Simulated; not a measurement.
# Molecular dynamics of K₃Ce₄S₈, charge -1

input.yaml

```yaml
crystal:
  lattice:
    - [-4.320554, -2.494473, 7.471578]
    - [4.320554, -2.494473, 7.471578]
    - [0.0, 4.988946, 7.471578]
  atoms:
    - { symbol: K, position: [0.49988052, 0.52239213, 0.53830384] }
    - { symbol: Ce, position: [0.02389061, 0.01573754, 0.01164705] }
    - { symbol: S, position: [0.26741404, 0.28533367, 0.30683669] }
    - { symbol: S, position: [0.70170718, 0.80027257, 0.74660799] }
    - { symbol: K, position: [-0.02537539, 0.07846328, 0.54083447] }
    - { symbol: Ce, position: [0.54024889, 0.47326932, 0.04150058] }
    - { symbol: S, position: [0.78539173, 0.81206706, 0.26408783] }
    - { symbol: S, position: [0.25535204, 0.27168611, 0.70548438] }
    - { symbol: K, position: [-0.05354712, 0.58037126, -0.01028993] }
    - { symbol: Ce, position: [0.52891163, -0.01544323, 0.51460738] }
    - { symbol: S, position: [0.76075031, 0.24950127, 0.84210193] }
    - { symbol: S, position: [0.22720648, 0.77886241, 0.25646359] }
    - { symbol: Ce, position: [0.00380424, 0.50900342, 0.52643295] }
    - { symbol: S, position: [0.2949404, 0.72003299, 0.80615549] }
    - { symbol: S, position: [0.75465884, 0.24314578, 0.24248942] }
total_charge: -1
basis:
  ecutwfc: 420.0
kpoints:
  mp_grid: { grid: [1, 1, 1] }
hamiltonian:
  xc: pbe
scf:
  occupations: { method: fermi_dirac, width: 0.05 }
  lower_state_search: "off"
md:
  timestep: 2
  n_steps: 230
  ensemble: nvt_nose_hoover
  temperature: 1920.0
  initial_velocities: maxwell_boltzmann
  seed: 590225
  nose_hoover: { tau: 50.0, chain_length: 3 }
```

Launched with:

```bash
$ dft run input.yaml --threads 1 --pin off --max-ram 3072MiB --backend cpu --events-out ev --progress --plain --runs-dir out
```

It goes on from the last frame of an earlier run, with new velocities.

Output, in part (step lines):

```
md step     0: t =     0.00 fs  T =  1920.0 K  F+E_penalty+E_count = -38149.34787238 eV  E_kin = 3.474509 eV  conserved = -38145.87336361 eV  (23 SCF iters)
md step     1: t =     2.00 fs  T =  1914.8 K  F+E_penalty+E_count = -38149.33844319 eV  E_kin = 3.465114 eV  conserved = -38145.87333266 eV  (17 SCF iters)
md step     2: t =     4.00 fs  T =  1906.7 K  F+E_penalty+E_count = -38149.32367535 eV  E_kin = 3.450425 eV  conserved = -38145.87329000 eV  (17 SCF iters)
md step     3: t =     6.00 fs  T =  1895.9 K  F+E_penalty+E_count = -38149.30403288 eV  E_kin = 3.430947 eV  conserved = -38145.87323899 eV  (17 SCF iters)
md step     4: t =     8.00 fs  T =  1882.9 K  F+E_penalty+E_count = -38149.28012395 eV  E_kin = 3.407346 eV  conserved = -38145.87318452 eV  (16 SCF iters)
md step     5: t =    10.00 fs  T =  1868.0 K  F+E_penalty+E_count = -38149.25263501 eV  E_kin = 3.380375 eV  conserved = -38145.87313089 eV  (8 SCF iters)
md step     6: t =    12.00 fs  T =  1851.6 K  F+E_penalty+E_count = -38149.22225939 eV  E_kin = 3.350806 eV  conserved = -38145.87308278 eV  (6 SCF iters)
md step     7: t =    14.00 fs  T =  1834.3 K  F+E_penalty+E_count = -38149.18962802 eV  E_kin = 3.319354 eV  conserved = -38145.87304434 eV  (7 SCF iters)
[... lines left out ...]
md step   230: t =   460.00 fs  T =  2000.6 K  F+E_penalty+E_count = -38147.56207704 eV  E_kin = 3.620304 eV  conserved = -38145.87206198 eV  (20 SCF iters)
```

The steps, from the saved trajectory:

```tsv
time (fs)	T (K)	potential energy less start (eV)	conserved less start (meV/atom)
0.0	1920	0.000	0.00
14.0	1834	0.158	0.02
28.0	1698	0.431	0.01
42.0	1506	0.867	0.01
56.0	1311	1.419	0.07
70.0	1494	1.492	0.08
84.0	2076	1.142	0.00
98.0	2338	1.323	0.03
112.0	2101	2.052	0.09
126.0	1817	2.683	0.09
140.0	1766	2.870	0.16
154.0	2068	2.433	0.02
168.0	1992	2.647	0.11
182.0	1802	3.042	0.20
196.0	1985	2.786	0.14
210.0	2242	2.394	0.10
224.0	2310	2.256	0.11
238.0	2260	2.172	0.10
252.0	2089	2.107	0.07
266.0	1926	1.865	0.16
280.0	2145	0.790	0.00
294.0	2100	0.155	-0.03
308.0	1774	0.256	0.01
322.0	1477	0.569	0.02
336.0	1330	0.783	0.06
350.0	1479	0.578	0.03
364.0	1716	0.311	0.00
378.0	1824	0.337	-0.01
392.0	1726	0.758	0.02
406.0	1609	1.238	0.08
420.0	1786	1.250	0.04
434.0	2023	1.207	0.01
448.0	2033	1.519	0.07
```

The run went to its last step. The conserved energy stayed within 0.2 meV per atom of its start (net change 0.087 meV per atom), so the integration is sound. A run of 0.46 ps of so small a system gives no equilibrium averages. Limits of this set-up: coarse k mesh, magnetic elements without spin, charged cell in a uniform background, uncorrected.

Mean squared displacements from the first frame to the last, about the centre of mass: K 0.53 Å², Ce 0.24 Å², S 0.31 Å².

Last frame:

```xyz
15
Lattice="-4.3206 -2.4945 7.4716 4.3206 -2.4945 7.4716 0.0000 4.9889 7.4716" Properties=species:S:1:pos:R:3
K 0.436 0.055 11.953
Ce 0.005 0.055 -0.265
S 0.582 -0.629 6.434
S 0.045 0.014 17.141
K 0.256 1.652 4.103
Ce -0.314 -2.443 7.843
S -0.192 -2.412 14.027
S 0.066 2.461 9.202
K 2.176 -1.161 4.056
Ce -2.256 1.673 8.210
S -1.932 1.147 13.530
S 2.558 -1.570 9.185
Ce 2.006 1.379 7.955
S 2.129 1.542 13.767
S -1.972 -0.978 8.875
```

Time of the run: 15 min on 1 thread of Arm Neoverse V2, on a shared host, peak memory 0.64 GiB.
